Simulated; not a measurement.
# InAs: a As vacancy

What does a As vacancy do to the electrons of InAs? The defect is relaxed in a supercell and its densities are compared with the perfect crystal's.

Program: an electronic-structure code. Level of theory: DFT PBE, scalar-relativistic, plane waves, PAW. These are calculated values, not measurements.

## 1. The structure to begin with

It takes space group P6_3mc (No. 186, hexagonal). Conventional cell: a = 4.311 Å, b = 4.311 Å, c = 7.089 Å, α = 90.00°, β = 90.00°, γ = 120.00°. In (site symmetry 3m) has 4 As at 2.64 to 2.65 Å as nearest neighbours. Around As (site symmetry 3m) lie 4 In at 2.64 to 2.65 Å.

Structure file:

```cif
data_structure
_symmetry_space_group_name_H-M 'P6_3mc'
_symmetry_Int_Tables_number 186
_cell_length_a 4.3114
_cell_length_b 4.3114
_cell_length_c 7.0888
_cell_angle_alpha 90.000
_cell_angle_beta 90.000
_cell_angle_gamma 120.000
_cell_volume 114.11
loop_
_atom_site_label
_atom_site_type_symbol
_atom_site_symmetry_multiplicity
_atom_site_Wyckoff_symbol
_atom_site_fract_x
_atom_site_fract_y
_atom_site_fract_z
_atom_site_occupancy
In1 In 2 b 0.66667 0.33333 0.00059 1
As1 As 2 b 0.66667 0.33333 0.37491 1
```

The runs take a perfect supercell of 48 atoms; the defect goes to fractional position (0.604, 0.271, 0.000).

## 2. The perfect supercell

Contents of input.yaml:

```yaml
crystal:
  lattice:
    - [-6.4671, 3.733782, 7.088786]
    - [6.4671, -3.733782, 7.088786]
    - [6.4671, 11.201345, -7.088785]
  atoms:
    - { symbol: In, position: [0.416961, 0.083627, 0.0] }
    - { symbol: In, position: [0.916961, 0.583627, 0.0] }
    - { symbol: In, position: [0.750294, 0.91696, 0.166667] }
    - { symbol: In, position: [0.250294, 0.41696, 0.166667] }
    - { symbol: In, position: [0.083628, 0.750294, 0.333333] }
    - { symbol: In, position: [0.583628, 0.250294, 0.333333] }
    - { symbol: In, position: [0.416961, 0.583627, 0.5] }
    - { symbol: In, position: [0.916961, 0.083627, 0.5] }
    - { symbol: In, position: [0.750294, 0.41696, 0.666667] }
    - { symbol: In, position: [0.250294, 0.91696, 0.666667] }
    - { symbol: In, position: [0.083628, 0.250294, 0.833333] }
    - { symbol: In, position: [0.583628, 0.750294, 0.833333] }
    - { symbol: In, position: [0.833627, 0.166961, 0.0] }
    - { symbol: In, position: [0.333627, 0.666961, 0.0] }
    - { symbol: In, position: [0.16696, 0.000294, 0.166667] }
    - { symbol: In, position: [0.66696, 0.500294, 0.166667] }
    - { symbol: In, position: [0.500294, 0.833628, 0.333333] }
    - { symbol: In, position: [0.000294, 0.333628, 0.333333] }
    - { symbol: In, position: [0.833627, 0.666961, 0.5] }
    - { symbol: In, position: [0.333627, 0.166961, 0.5] }
    - { symbol: In, position: [0.16696, 0.500294, 0.666667] }
    - { symbol: In, position: [0.66696, 0.000294, 0.666667] }
    - { symbol: In, position: [0.500294, 0.333628, 0.833333] }
    - { symbol: In, position: [0.000294, 0.833628, 0.833333] }
    - { symbol: As, position: [0.604123, 0.270789, 0.0] }
    - { symbol: As, position: [0.104123, 0.770789, 0.0] }
    - { symbol: As, position: [0.937456, 0.104122, 0.166667] }
    - { symbol: As, position: [0.437456, 0.604122, 0.166667] }
    - { symbol: As, position: [0.27079, 0.937456, 0.333333] }
    - { symbol: As, position: [0.77079, 0.437456, 0.333333] }
    - { symbol: As, position: [0.604123, 0.770789, 0.5] }
    - { symbol: As, position: [0.104123, 0.270789, 0.5] }
    - { symbol: As, position: [0.937456, 0.604122, 0.666667] }
    - { symbol: As, position: [0.437456, 0.104122, 0.666667] }
    - { symbol: As, position: [0.27079, 0.437456, 0.833333] }
    - { symbol: As, position: [0.77079, 0.937456, 0.833333] }
    - { symbol: As, position: [0.020789, 0.354123, 0.0] }
    - { symbol: As, position: [0.520789, 0.854123, 0.0] }
    - { symbol: As, position: [0.354122, 0.187456, 0.166667] }
    - { symbol: As, position: [0.854122, 0.687456, 0.166667] }
    - { symbol: As, position: [0.687456, 0.02079, 0.333333] }
    - { symbol: As, position: [0.187456, 0.52079, 0.333333] }
    - { symbol: As, position: [0.020789, 0.854123, 0.5] }
    - { symbol: As, position: [0.520789, 0.354123, 0.5] }
    - { symbol: As, position: [0.354122, 0.687456, 0.666667] }
    - { symbol: As, position: [0.854122, 0.187456, 0.666667] }
    - { symbol: As, position: [0.687456, 0.52079, 0.833333] }
    - { symbol: As, position: [0.187456, 0.02079, 0.833333] }
basis:
  ecutwfc: 420
  fft_grid_basis: typed
kpoints:
  mp_grid: { grid: [1, 1, 1] }
hamiltonian:
  xc: pbe
  pseudopotentials: { kind: paw }
scf:
  occupations: { method: gaussian, width: 0.05 }
output:
  forces: true
  stress: false
  eigenvalues: true
  bader: false
  write_density: true
  volumetric_format: npy
```

Started as:

```
dft run input.yaml --threads 8 --pin off --max-ram 16384MiB --backend cpu --events-out ev --progress --plain --runs-dir out
```

Standard output, cut to the lines that bear on the results:

```text
Warning: the atoms were moved onto the symmetric positions of the space group found under crystal.symmetry.tolerance 1.0e-5 (fractional; no operation is sought that the atoms, as they stand in a round, miss by more than twice it, and no atom is moved by as much as it), and the run uses [...]
Warning: RAYON_NUM_THREADS=8 ignored (pool sized by the plan → 8); use --threads N
[...]
Pseudopotentials: kind: paw
Pseudopotential: In, paw, valence charge 13, recommended cutoff 420 eV (normal), In.paw
Pseudopotential: As, paw, valence charge 15, recommended cutoff 420 eV (normal), As.paw
Functional definition: PBE
[...]
Crystal: 48 atoms, lattice volume = 1369.369 Å³
Basis set: ecut = 420 eV, 26801 PW (Γ), exchange–correlation on 144×144×200 points (8 copies of the dense FFT grid, shifted against one another)
[...]
SCF iter   8: F=-250905.780489 eV  HF=-250905.780489 eV  |F-HF|=3.43e-8  |Δ(HF+E_count)|=   1.32e-7  Δρ=1.47e-6  dr2=2.29e-8  ethr=1.49e-11  ⟨swp⟩=10.0  Hψ=1980  notcnv=0
[...]
SCF converged after 8 iterations
Free energy (F): -250905.780489 eV
[...]
E sigma→0 (E₀):  -250905.751317 eV
Entropy (-TS):   -0.058342 eV (-1.215 meV/atom)
Fermi energy:    7.453406 eV
[...]
--- Forces (eV/Å), atoms counted from 1 ---
  atom   1  In    -0.07460753     0.04307468     0.08275523
  atom   2  In    -0.07460753     0.04307468     0.08275523
  atom   3  In    -0.07460753     0.04307468     0.08275523
  atom   4  In    -0.07460753     0.04307468     0.08275523
  atom   5  In    -0.07460753     0.04307468     0.08275523
  atom   6  In    -0.07460753     0.04307468     0.08275523
  atom   7  In    -0.07460753     0.04307468     0.08275523
  atom   8  In    -0.07460753     0.04307468     0.08275523
[...]
--- Band table (eV) ---
[...]
```

It took 14 s on 8 threads of Arm Neoverse N1, shared host; peak memory 1.8 GiB.

## 3. Relaxing the defect cell

Atoms within 3.2 Å of the site are nudged at random by about 0.03 Å and given small starting moments, so that symmetry and spin can break.

Edit input.yaml of step 2 so:

```diff
@@ -6,3 +6,3 @@
   atoms:
-    - { symbol: In, position: [0.416961, 0.083627, 0.0] }
+    - { symbol: In, position: [0.4169731853, 0.0852065264, 0.0001072706], spin: 0.5 }
     - { symbol: In, position: [0.916961, 0.583627, 0.0] }
@@ -18,6 +18,6 @@
     - { symbol: In, position: [0.583628, 0.750294, 0.833333] }
-    - { symbol: In, position: [0.833627, 0.166961, 0.0] }
+    - { symbol: In, position: [0.83432682, 0.1702748909, -0.0010441024], spin: 0.5 }
     - { symbol: In, position: [0.333627, 0.666961, 0.0] }
     - { symbol: In, position: [0.16696, 0.000294, 0.166667] }
-    - { symbol: In, position: [0.66696, 0.500294, 0.166667] }
+    - { symbol: In, position: [0.6677835285, 0.5009994594, 0.1643253316], spin: 0.5 }
     - { symbol: In, position: [0.500294, 0.833628, 0.333333] }
@@ -28,5 +28,4 @@
     - { symbol: In, position: [0.66696, 0.000294, 0.666667] }
-    - { symbol: In, position: [0.500294, 0.333628, 0.833333] }
+    - { symbol: In, position: [0.5004520225, 0.3271446198, 0.830070916], spin: 0.5 }
     - { symbol: In, position: [0.000294, 0.833628, 0.833333] }
-    - { symbol: As, position: [0.604123, 0.270789, 0.0] }
     - { symbol: As, position: [0.104123, 0.770789, 0.0] }
@@ -54,2 +53,4 @@
     - { symbol: As, position: [0.187456, 0.02079, 0.833333] }
+magnetization:
+  spin_polarized: true
 basis:
@@ -67,5 +68,10 @@
   stress: false
-  eigenvalues: true
+  eigenvalues: false
   bader: false
-  write_density: true
+  write_density: false
   volumetric_format: npy
+  populations: true
+relax:
+  adjacent_minimum: "off"
+  max_steps: 30
+  f_tol: 0.05
```

Started as:

```
dft run input.yaml --threads 8 --pin off --max-ram 16384MiB --backend cpu --events-out ev --progress --plain --runs-dir out
```

Standard output:

```text
settings of this run that can trade accuracy for cost: output.eigenvalues: false. Do not mix this run's numbers with those of runs without the same settings; the input reference describes each key
Warning: RAYON_NUM_THREADS=8 ignored (pool sized by the plan → 8); use --threads N
Engine: dft, aarch64-unknown-linux-gnu
[... 4 set-up lines as earlier in the session ...]
  parameter kappa = 0.804
  parameter beta = 0.06672455060314922
  exchange = pbe_x(kappa = kappa, mu = beta*pi^2/3)
  correlation = pbe_c(beta = beta)
Crystal: 47 atoms, lattice volume = 1369.369 Å³
Basis set: ecut = 420 eV, 26801 PW (Γ), exchange–correlation on 144×144×200 points (8 copies of the dense FFT grid, shifted against one another)
Bands: 396, of which v1, the nominal top of the filled ones, is band 329 counted from 1 (328 counted from 0)
Symmetry: 1 space group operations
Space group: P1 (ITA 1), of the structure as read, at distance tolerance 1.1e-4 Å
Magnetic group: BNS 1.1 (UNI 1), of the structure as read, at distance tolerance 1.1e-4 Å
k-points: 1
Non-local potential: In, projectors of the file, l = 0: 2, l = 1: 2, l = 2: 2, l = 3: 2
Non-local potential: As, projectors of the file, l = 0: 2, l = 1: 2, l = 2: 3, l = 3: 1
PAW form: soft (Blöchl's): semilocal exchange-correlation on the pseudo side does not see the compensation charge
PAW one-centre angular grid: In, 590 points (default); XC on 64 Gauss nodes
PAW one-centre angular grid: As, 590 points (default); XC on 64 Gauss nodes
Initial density: superposition of atomic densities (chi_scale 0.1, normalization cell)
Starting moments: Σ|m| = 2 μB on 4 of 47 sites
Initial wavefunctions: pseudopotential atomic-orbital guess
Functional: x = pbe(κ = 0.804, μ = 0.2195149727645171), c = pbe(β = 0.06672455060314922)
SCF iter   1: F=—  HF=-246054.308857 eV  |F-HF|=—  |Δ(HF+E_count)|=         —  Δρ=1.73e-2 (↑1.73e-2 ↓1.64e-2)  dr2=2.51e1  dr2_m=5.68e-1  M=0.336 μB ∫|m|=0.430 μB  β_m=0.30  ethr=3.10e-3  ⟨swp⟩=6.0  Hψ=3093  notcnv=0  defer=2
preconditioner: auto → Kerker (q_TF=auto, 2.414 Å⁻¹)  [metal: Δε(μ)=0.031 eV  Ē_g=13.377 eV  σ=0.050 eV  W_gap=0.34  n_scr=316 (ndim 8)  ℏωp=20.7 eV  f_vac=0.033  D(μ)=20.54/eV (n_scr^D=102)]
spin=Collinear: Kerker preconditioning applied to the charge; magnetization (m = ρ↑ − ρ↓) channel mixes plain (no charge-response kernel on spin).
SCF iter   2: F=—  HF=-246051.299210 eV  |F-HF|=—  |Δ(HF+E_count)|=    3.01e0  Δρ=1.31e-2 (↑1.31e-2 ↓1.27e-2)  dr2=1.46e1  dr2_m=2.84e-1  M=0.319 μB ∫|m|=0.403 μB  β_m=0.30  ethr=3.10e-3  ⟨swp⟩=2.0  Hψ=916  notcnv=0  defer=108
SCF iter   3: F=—  HF=-246048.193829 eV  |F-HF|=—  |Δ(HF+E_count)|=    3.11e0  Δρ=5.36e-3 (↑4.47e-3 ↓5.36e-3)  dr2=8.86e-1  dr2_m=1.42e-1  M=0.282 μB ∫|m|=0.367 μB  β_m=0.30  ethr=2.22e-3  ⟨swp⟩=4.0  Hψ=1136  notcnv=0  defer=116
SCF iter   4: F=—  HF=-246047.974363 eV  |F-HF|=—  |Δ(HF+E_count)|=   2.19e-1  Δρ=2.98e-3 (↑2.95e-3 ↓2.98e-3)  dr2=3.33e-1  dr2_m=7.12e-2  M=0.273 μB ∫|m|=0.347 μB  β_m=0.30  ethr=1.35e-4  ⟨swp⟩=2.0  Hψ=1588  notcnv=0  defer=116
SCF iter   5: F=—  HF=-246048.043714 eV  |F-HF|=—  |Δ(HF+E_count)|=   6.94e-2  Δρ=2.39e-3 (↑2.39e-3 ↓2.00e-3)  dr2=1.34e-1  dr2_m=3.57e-2  M=0.262 μB ∫|m|=0.329 μB  β_m=0.30  ethr=5.07e-5  ⟨swp⟩=2.5  Hψ=1121  notcnv=0  defer=116
SCF iter   6: F=—  HF=-246048.099565 eV  |F-HF|=—  |Δ(HF+E_count)|=   5.59e-2  Δρ=1.36e-3 (↑1.33e-3 ↓1.36e-3)  dr2=2.54e-2  dr2_m=1.78e-2  M=0.251 μB ∫|m|=0.312 μB  β_m=0.30  ethr=2.04e-5  ⟨swp⟩=2.0  Hψ=1352  notcnv=0  defer=116
SCF iter   7: F=—  HF=-246048.094958 eV  |F-HF|=—  |Δ(HF+E_count)|=   4.61e-3  Δρ=1.01e-3 (↑9.22e-4 ↓1.01e-3)  dr2=1.22e-2  dr2_m=8.94e-3  M=0.244 μB ∫|m|=0.300 μB  β_m=0.30  ethr=3.87e-6  ⟨swp⟩=2.0  Hψ=1334  notcnv=0  defer=116
Mixer restart at iter 7: flushing history
[... 112 lines left out ...]
    - { symbol: In, position: [0.0010849440791613303, 0.3357959762860711, 0.33512757599792553] }
    - { symbol: In, position: [0.8308429957904993, 0.6654854273591606, 0.4952742620552828] }
    - { symbol: In, position: [0.3355476299257816, 0.1699013376008468, 0.5044326102377433] }
    - { symbol: In, position: [0.16819417357790484, 0.4993146538907353, 0.6711473361602281] }
    - { symbol: In, position: [0.6658537789269847, 0.0006463298643791434, 0.6647179057478819] }
    - { symbol: In, position: [0.5107248908702964, 0.3294234625281851, 0.849440212166295] }
    - { symbol: In, position: [0.001001078196597463, 0.8437027445472316, 0.8354677426977921] }
    - { symbol: As, position: [0.10492133473960924, 0.7761827198168183, -0.00019991014432921284] }
    - { symbol: As, position: [0.9324965744202423, 0.10786371349875878, 0.16467408343613654] }
    - { symbol: As, position: [0.43757403214757, 0.5962336606034915, 0.15872007242283825] }
    - { symbol: As, position: [0.2705243709640778, 0.9399686852517681, 0.3317306402608469] }
    - { symbol: As, position: [0.7674750769579413, 0.4325035604887289, 0.3259455016798379] }
    - { symbol: As, position: [0.6034168592706987, 0.7690925655820198, 0.498273736067205] }
    - { symbol: As, position: [0.10512895424132536, 0.2706875870893917, 0.5015244650298025] }
    - { symbol: As, position: [0.938472605564684, 0.6081258171938264, 0.6678996265152617] }
    - { symbol: As, position: [0.44141138794957846, 0.1063908967292363, 0.6737186624360569] }
    - { symbol: As, position: [0.2783502100359663, 0.4374882337710526, 0.8410065470926791] }
    - { symbol: As, position: [0.767784742873235, 0.9433583712194875, 0.8352382214099765] }
    - { symbol: As, position: [0.011421955109658322, 0.35504079982702685, -0.00010022194795232531] }
    - { symbol: As, position: [0.5287328958439729, 0.8619749494691975, -0.00011865915855535647] }
    - { symbol: As, position: [0.3588540724418927, 0.1947040454796482, 0.16653205031856413] }
    - { symbol: As, position: [0.8508766211563911, 0.6812801183267382, 0.16494303361202053] }
    - { symbol: As, position: [0.687379480084689, 0.01686269277824548, 0.33315720076323735] }
    - { symbol: As, position: [0.18946461276901433, 0.5214922429750286, 0.3344172758681746] }
    - { symbol: As, position: [0.02222297778417795, 0.8511666606808103, 0.4981407015405961] }
    - { symbol: As, position: [0.5238826848995195, 0.35290364414797587, 0.5015144819973364] }
    - { symbol: As, position: [0.35414104248137, 0.6836488496708382, 0.666636489456946] }
    - { symbol: As, position: [0.8549806205892584, 0.1869413935427532, 0.6653335341286819] }
    - { symbol: As, position: [0.6860651404613596, 0.5163965079766883, 0.834828806768788] }
    - { symbol: As, position: [0.1923089611071263, 0.02795253436337386, 0.8331858657801205] }
--- Löwdin populations: 47 sites ---
  site symbol       q [e]    m [muB]
     0     In     12.7326     0.0001
     1     In     12.7302     0.0000
     2     In     12.7208     0.0000
     3     In     12.7202     0.0000
     4     In     12.7210     0.0000
     5     In     12.7192     0.0000
     6     In     12.7146     0.0000
     7     In     12.7147     0.0000
     8     In     12.7210     0.0000
     9     In     12.7190     0.0000
    10     In     12.7201     0.0000
    11     In     12.7208     0.0000
    12     In     12.8042     0.0001
    13     In     12.7097     0.0000
    14     In     12.7100     0.0000
    15     In     12.8047     0.0001
    16     In     12.7217     0.0000
    17     In     12.7118     0.0000
    18     In     12.7112     0.0000
    19     In     12.7112     0.0000
    20     In     12.7218     0.0000
    21     In     12.7117     0.0000
    22     In     12.8028     0.0001
    23     In     12.7099     0.0000
    24     As     15.2457     0.0000
    25     As     15.2312    -0.0000
    26     As     15.2304     0.0000
    27     As     15.2404    -0.0000
    28     As     15.2338     0.0000
    29     As     15.2535    -0.0000
    30     As     15.2535    -0.0000
    31     As     15.2404    -0.0000
    32     As     15.2339     0.0000
    33     As     15.2306     0.0000
    34     As     15.2312    -0.0000
    35     As     15.2420     0.0000
    36     As     15.2386     0.0000
    37     As     15.2458     0.0000
    38     As     15.2429     0.0000
    39     As     15.2634     0.0000
    40     As     15.2632     0.0000
    41     As     15.2587     0.0000
    42     As     15.2587     0.0000
    43     As     15.2633     0.0000
    44     As     15.2632     0.0000
    45     As     15.2431     0.0000
    46     As     15.2458     0.0000
  spilling = 0.001312 (of n_electrons = 657.000000)
settings of this run that can trade accuracy for cost: output.eigenvalues: false. Do not mix this run's numbers with those of runs without the same settings; the input reference describes each key
```

Wall time 1.9 min (8 threads of Arm Neoverse N1, shared host); peak memory 3 GiB.

```csv
step,energy from step 1 (eV),largest force component (eV/Å)
1,0.000,0.519
2,-0.177,0.312
3,-0.246,0.108
4,-0.260,0.041
```

(Continued in part 2 of 3.)
